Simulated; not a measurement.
**C₂H₅BOSi: one molecule under many settings**

How do the results and run time of C₂H₅BOSi respond when the settings are drawn wide?

Program: an electronic-structure code, Gaussian basis. Level of theory: the settings change from run to run. These are calculated values, not measurements.

1 further run of the same task is left out (it didn't finish).

## Step 1: The relaxed structure

The geometry comes from an earlier relaxation with PBE0-D4 in a triple-zeta def2 set; it is a stationary point, not always the lowest conformer.

10 atoms, charge 0, spin multiplicity 1.

Atoms are counted from 1 here; the program's logs count them from 0.

Bond lengths: O1–C2 1.204 Å, C2–B3 1.640 Å, C2–C5 1.542 Å, B3–Si4 2.031 Å, B3–H6 1.190 Å, Si4–C5 1.910 Å, Si4–H7 1.488 Å, Si4–H8 1.488 Å, C5–H9 1.094 Å, C5–H10 1.095 Å. Angles: O1–C2–B3 130.4°, O1–C2–C5 126.4°, B3–C2–C5 103.3°, C2–B3–Si4 85.6°, C2–B3–H6 128.9°, Si4–B3–H6 145.5°, B3–Si4–C5 78.5°, B3–Si4–H7 118.2°, B3–Si4–H8 117.8°, C5–Si4–H7 115.0°, C5–Si4–H8 114.9°, H7–Si4–H8 109.5°, C2–C5–Si4 92.7°, C2–C5–H9 111.4°, C2–C5–H10 111.2°, Si4–C5–H9 117.1°, Si4–C5–H10 116.9°, H9–C5–H10 107.0°.

## Step 2: r2SCAN/aug-cc-pVDZ

Options: atoms shaken by 0.15 Å, D3(BJ) dispersion.

in.yaml reads:

```yaml
crystal:
  periodic: [false, false, false]
  atoms:
    - {symbol: O, position_ang: [-2.098417, 0.702490, 1.467652]}
    - {symbol: C, position_ang: [-1.018338, 0.265842, 0.851445]}
    - {symbol: B, position_ang: [0.233728, -0.854552, 1.322387]}
    - {symbol: Si, position_ang: [0.940514, -0.329091, -0.706572]}
    - {symbol: C, position_ang: [-0.610275, 0.791566, -0.406232]}
    - {symbol: H, position_ang: [0.361463, -1.463568, 2.151032]}
    - {symbol: H, position_ang: [2.322402, 0.035849, -0.727337]}
    - {symbol: H, position_ang: [0.997094, -1.480660, -1.357151]}
    - {symbol: H, position_ang: [-1.240438, 0.358361, -1.312905]}
    - {symbol: H, position_ang: [-0.078844, 1.709946, -0.574781]}
basis:
  gaussian: {orbitals: aug-cc-pVDZ}
hamiltonian: {xc: {name: r2SCAN}, dispersion: d3bj}
output: {forces: true}
```

On the command line:

```bash
$ dft run in.yaml --threads 2 --pin off --events-out ev --progress --plain --max-ram 4352MiB
```

Standard output (excerpt; [...] marks lines left out):

```text
Warning: the engine holds no damping parameters fitted to this dispersion correction and functional, so the run takes those fitted to r2scan beside the three-body term, which d3bj leaves out (hamiltonian.dispersion, under Limitations)
Functional definition: r2SCAN
  name "r2SCAN"
  cite "Furness, Kaplan, Ning, Perdew & Sun, J. Phys. Chem. Lett. 11, 8208 (2020) doi:10.1021/acs.jpclett.0c02405"
  cite "Furness, Kaplan, Ning, Perdew & Sun, J. Phys. Chem. Lett. 11, 9248 (2020) doi:10.1021/acs.jpclett.0c03077"
  parent r2scan
[...]
1469 factors; their error is unknown
[...]
mean field -12748.50048832 eV, -468.4987517018 hartree, gradient 9.7e-6 eV, S^2 0.000000; 1 other end points of the search recorded, 0 dependent functions left out
[...]
reference -12748.50052726 eV, -468.4987531328 hartree; 22, 22 occupied and 142, 142 virtual orbitals, 1469 factors
Total energy: -12748.56118836 eV, -468.5009823870 hartree
Atom 0 at    -2.098417     0.702490     1.467652 Å, force     4.227589    -1.966445    -2.316587 eV/Å
Atom 1 at    -1.018338     0.265842     0.851445 Å, force    -3.744812     0.448196     5.741100 eV/Å
Atom 2 at     0.233728    -0.854552     1.322387 Å, force    -1.513587     4.513594    -6.554764 eV/Å
Atom 3 at     0.940514    -0.329091    -0.706572 Å, force    -0.450151     1.318661     4.818463 eV/Å
Atom 4 at    -0.610275     0.791566    -0.406232 Å, force     0.688382    -1.675313    -5.601966 eV/Å
Atom 5 at     0.361463    -1.463568     2.151032 Å, force     0.658454    -3.357915     4.921789 eV/Å
Atom 6 at     2.322402     0.035849    -0.727337 Å, force     1.173627     1.174371    -0.080925 eV/Å
Atom 7 at     0.997094    -1.480660    -1.357151 Å, force    -0.569026    -3.698518    -2.662226 eV/Å
Atom 8 at    -1.240438     0.358361    -1.312905 Å, force     0.416911     1.759619     1.620582 eV/Å
Atom 9 at    -0.078844     1.709946    -0.574781 Å, force    -0.887386     1.483750     0.114533 eV/Å
Dipole moment:     0.451765    -0.084579    -0.428267 e Å
```

It took 14 s on 2 threads of Arm Neoverse N1, shared host.

Largest force 8.101 eV/Å, dipole 3.02 D.

## Step 3: RPBE/def2-mTZVPP

Set apart from the defaults: unrestricted orbitals.

in.yaml reads:

```yaml
crystal:
  periodic: [false, false, false]
  atoms:
    - {symbol: O, position_ang: [-1.798606, 0.799576, 1.433380]}
    - {symbol: C, position_ang: [-0.876560, 0.342796, 0.807410]}
    - {symbol: B, position_ang: [0.263933, -0.752871, 1.242613]}
    - {symbol: Si, position_ang: [0.991925, -0.506948, -0.637878]}
    - {symbol: C, position_ang: [-0.499928, 0.686365, -0.648306]}
    - {symbol: H, position_ang: [0.398303, -1.319051, 2.280295]}
    - {symbol: H, position_ang: [2.320180, 0.143919, -0.799344]}
    - {symbol: H, position_ang: [0.882632, -1.654131, -1.579576]}
    - {symbol: H, position_ang: [-1.318532, 0.456187, -1.337132]}
    - {symbol: H, position_ang: [-0.280248, 1.752958, -0.758464]}
basis:
  gaussian: {orbitals: def2-mTZVPP}
magnetization: {spin_polarized: true, initial_magnetization: 0}
hamiltonian: {xc: {name: RPBE}}
output: {forces: true}
```

The command is unchanged.

Standard output (excerpt; [...] marks lines left out):

```text
Functional definition: RPBE
  name "RPBE"
  cite "Hammer, Hansen & Nørskov, Phys. Rev. B 59, 7413 (1999) doi:10.1103/PhysRevB.59.7413"
  cite "Perdew, Burke & Ernzerhof, Phys. Rev. Lett. 77, 3865 (1996) doi:10.1103/PhysRevLett.77.3865"
[...]
1227 factors; their error is unknown
[...]
mean field -12755.38916462 eV, -468.7519058865 hartree, gradient 1.4e-5 eV, S^2 0.000000; 3 other end points of the search recorded, 0 dependent functions left out
[...]
reference -12755.38921086 eV, -468.7519075858 hartree; 22, 22 occupied and 111, 111 virtual orbitals, 1227 factors
Total energy: -12755.38921086 eV, -468.7519075858 hartree
Atom 0 at    -1.798606     0.799576     1.433380 Å, force    -1.386673     0.678757     0.950133 eV/Å
Atom 1 at    -0.876560     0.342796     0.807410 Å, force     0.935540    -0.544634    -0.436482 eV/Å
Atom 2 at     0.263933    -0.752871     1.242613 Å, force     0.152822    -0.175769     0.114026 eV/Å
Atom 3 at     0.991925    -0.506948    -0.637878 Å, force     0.270062    -0.195106    -0.054692 eV/Å
Atom 4 at    -0.499928     0.686365    -0.648306 Å, force    -0.001198     0.136615    -0.302317 eV/Å
Atom 5 at     0.398303    -1.319051     2.280295 Å, force     0.030160    -0.097802     0.174376 eV/Å
Atom 6 at     2.320180     0.143919    -0.799344 Å, force     0.193046     0.081781    -0.029476 eV/Å
Atom 7 at     0.882632    -1.654131    -1.579576 Å, force    -0.000746    -0.160640    -0.136113 eV/Å
Atom 8 at    -1.318532     0.456187    -1.337132 Å, force    -0.233091    -0.031319    -0.214919 eV/Å
Atom 9 at    -0.280248     1.752958    -0.758464 Å, force     0.040078     0.308118    -0.064537 eV/Å
Dipole moment:     0.281808    -0.096929    -0.283001 e Å
```

Run time: 11 s. Hardware: 2 threads of Arm Neoverse N1, shared host.

Largest force 1.813 eV/Å, dipole 1.97 D, ⟨S²⟩ 0.000.

## Step 4: LC-wPBE/aug-cc-pVDZ

Changes to in.yaml since step 3:

```diff
@@ -14,5 +14,3 @@
 basis:
-  gaussian: {orbitals: def2-mTZVPP}
-magnetization: {spin_polarized: true, initial_magnetization: 0}
-hamiltonian: {xc: {name: RPBE}}
-output: {forces: true}
+  gaussian: {orbitals: aug-cc-pVDZ}
+hamiltonian: {xc: {name: LC-wPBE}}
```

Launched as before.

Standard output (excerpt; [...] marks lines left out):

```text
Functional definition: LC-wPBE
  name "LC-wPBE"
  cite "Vydrov & Scuseria, J. Chem. Phys. 125, 234109 (2006) doi:10.1063/1.2409292"
  cite "Heyd & Scuseria, J. Chem. Phys. 120, 7274 (2004) doi:10.1063/1.1668634"
  cite "Ernzerhof & Perdew, J. Chem. Phys. 109, 3313 (1998) doi:10.1063/1.476928"
  cite "Perdew, Burke & Ernzerhof, Phys. Rev. Lett. 77, 3865 (1996) doi:10.1103/PhysRevLett.77.3865"
  parent pbe
[...]
1469 factors; their error is unknown
835 factors; integrals over basis functions are off by at most 5.0e-6 eV
[...]
mean field -12748.70214113 eV, -468.5061623058 hartree, gradient 4.7e-5 eV, S^2 0.000000; 0 other end points of the search recorded, 0 dependent functions left out
reference -12748.70214115 eV, -468.5061623066 hartree; 22, 22 occupied and 142, 142 virtual orbitals, 1469 factors
Total energy: -12748.70214115 eV, -468.5061623066 hartree
```

Run time: 7.5 s. Hardware: 2 threads of Arm Neoverse N1, shared host.

## Step 5: wB97M-V/def2-mTZVP

Changes to in.yaml since step 4:

```diff
@@ -14,3 +14,4 @@
 basis:
-  gaussian: {orbitals: aug-cc-pVDZ}
-hamiltonian: {xc: {name: LC-wPBE}}
+  gaussian: {orbitals: def2-mTZVP}
+hamiltonian: {xc: {name: wB97M-V}}
+output: {forces: true}
```

Same command.

Standard output (excerpt; [...] marks lines left out):

```text
Functional definition: wB97M-V
  name "wB97M-V"
  cite "Mardirossian & Head-Gordon, J. Chem. Phys. 144, 214110 (2016) doi:10.1063/1.4952647"
  cite "Becke, J. Chem. Phys. 107, 8554 (1997) doi:10.1063/1.475007"
  cite "Vydrov & Van Voorhis, J. Chem. Phys. 133, 244103 (2010) doi:10.1063/1.3521275"
  # Of w^i u^j: cxij and so on, Table III.
[...]
  gx(w, u) = 1 - cx + cx01*u + cx10*w
  gss(w, u) = css00 + css04*u^4 + css10*w + css20*w^2 + css43*w^4*u^3
  gos(w, u) = cos00 + cos10*w + (cos20 + cos21*u)*w^2 + (cos60 + cos61*u)*w^6
[...]
      + integral(e_c_pw_mod_opposite_spin*gos(b97_w_opposite, b97_u_opposite)) + vv10(b, c)
1099 factors; integrals over basis functions are off by at most 1.1e-3 eV
330 factors; integrals over basis functions are off by at most 1.2e-5 eV
[...]
Atom 0 at    -1.798606     0.799576     1.433380 Å, force    -0.363953     0.176662     0.245245 eV/Å
Atom 1 at    -0.876560     0.342796     0.807410 Å, force     0.281971    -0.166449    -0.115079 eV/Å
Atom 2 at     0.263933    -0.752871     1.242613 Å, force     0.033778    -0.105550     0.166179 eV/Å
Atom 3 at     0.991925    -0.506948    -0.637878 Å, force     0.153624    -0.063060    -0.153919 eV/Å
Atom 4 at    -0.499928     0.686365    -0.648306 Å, force     0.006449     0.064509    -0.145068 eV/Å
Atom 5 at     0.398303    -1.319051     2.280295 Å, force    -0.024333     0.096950    -0.166647 eV/Å
Atom 6 at     2.320180     0.143919    -0.799344 Å, force    -0.120527    -0.063620     0.022214 eV/Å
Atom 7 at     0.882632    -1.654131    -1.579576 Å, force     0.013162     0.103306     0.092251 eV/Å
Atom 8 at    -1.318532     0.456187    -1.337132 Å, force     0.030274     0.004253     0.039883 eV/Å
Atom 9 at    -0.280248     1.752958    -0.758464 Å, force    -0.010444    -0.047001     0.014941 eV/Å
Dipole moment:     0.350816    -0.146877    -0.292938 e Å
```

It took 20 s on 2 threads of Arm Neoverse N1, shared host.

Largest force 0.473 eV/Å, dipole 2.31 D.

## Step 6: PBE0-DH/aug-pcseg-2

This run has relativity set to none.

Changes to in.yaml since step 5:

```diff
@@ -14,4 +14,4 @@
 basis:
-  gaussian: {orbitals: def2-mTZVP}
-hamiltonian: {xc: {name: wB97M-V}}
+  gaussian: {orbitals: aug-pcseg-2}
+hamiltonian: {xc: {name: PBE0-DH}, pseudopotentials: {relativity: none}}
 output: {forces: true}
```

Launched as before.

Standard output (excerpt; [...] marks lines left out):

```text
Functional definition: PBE0-DH
  name "PBE0-DH"
  cite "Brémond & Adamo, J. Chem. Phys. 135, 024106 (2011) doi:10.1063/1.3604569"
  cite "Perdew, Burke & Ernzerhof, Phys. Rev. Lett. 77, 3865 (1996) doi:10.1103/PhysRevLett.77.3865"
[...]
2157 factors; integrals over basis functions are off by at most 1.0e-3 eV
[...]
mean field -12743.32605762 eV, -468.3085948809 hartree, gradient 6.9e-6 eV, S^2 0.000000; 0 other end points of the search recorded, 0 dependent functions left out
9 core orbitals not correlated: weight in the atoms' cores, before any rotation towards them, 1.000 or more for the frozen orbitals, at most 0.000 for the correlated occupied ones
reference -12743.32608923 eV, -468.3085960425 hartree; 13, 13 occupied and 327, 327 virtual orbitals, 2157 factors
second order -25.53178796 eV of doubles, -0.00000000 eV of singles
[...]
Total energy: -12746.51756272 eV, -468.4258805302 hartree
Atom 0 at    -1.798606     0.799576     1.433380 Å, force     0.178546    -0.086576    -0.135856 eV/Å
Atom 1 at    -0.876560     0.342796     0.807410 Å, force    -0.118493     0.080973     0.047661 eV/Å
Atom 2 at     0.263933    -0.752871     1.242613 Å, force    -0.023365    -0.010905     0.054546 eV/Å
Atom 3 at     0.991925    -0.506948    -0.637878 Å, force     0.018867     0.013077    -0.081769 eV/Å
Atom 4 at    -0.499928     0.686365    -0.648306 Å, force    -0.032813     0.032216    -0.003818 eV/Å
Atom 5 at     0.398303    -1.319051     2.280295 Å, force    -0.013873     0.060223    -0.102600 eV/Å
Atom 6 at     2.320180     0.143919    -0.799344 Å, force    -0.100742    -0.044719     0.016556 eV/Å
Atom 7 at     0.882632    -1.654131    -1.579576 Å, force     0.004715     0.086923     0.071532 eV/Å
Atom 8 at    -1.318532     0.456187    -1.337132 Å, force     0.110681     0.018823     0.105200 eV/Å
Atom 9 at    -0.280248     1.752958    -0.758464 Å, force    -0.023524    -0.150035     0.028549 eV/Å
Dipole moment:     0.353791    -0.147496    -0.297413 e Å
```

It took 2.2 min on 2 threads of Arm Neoverse N1, shared host; peak memory 1.7 GiB.

Largest force 0.240 eV/Å, dipole 2.33 D.

(Continued in part 2 of 2.)
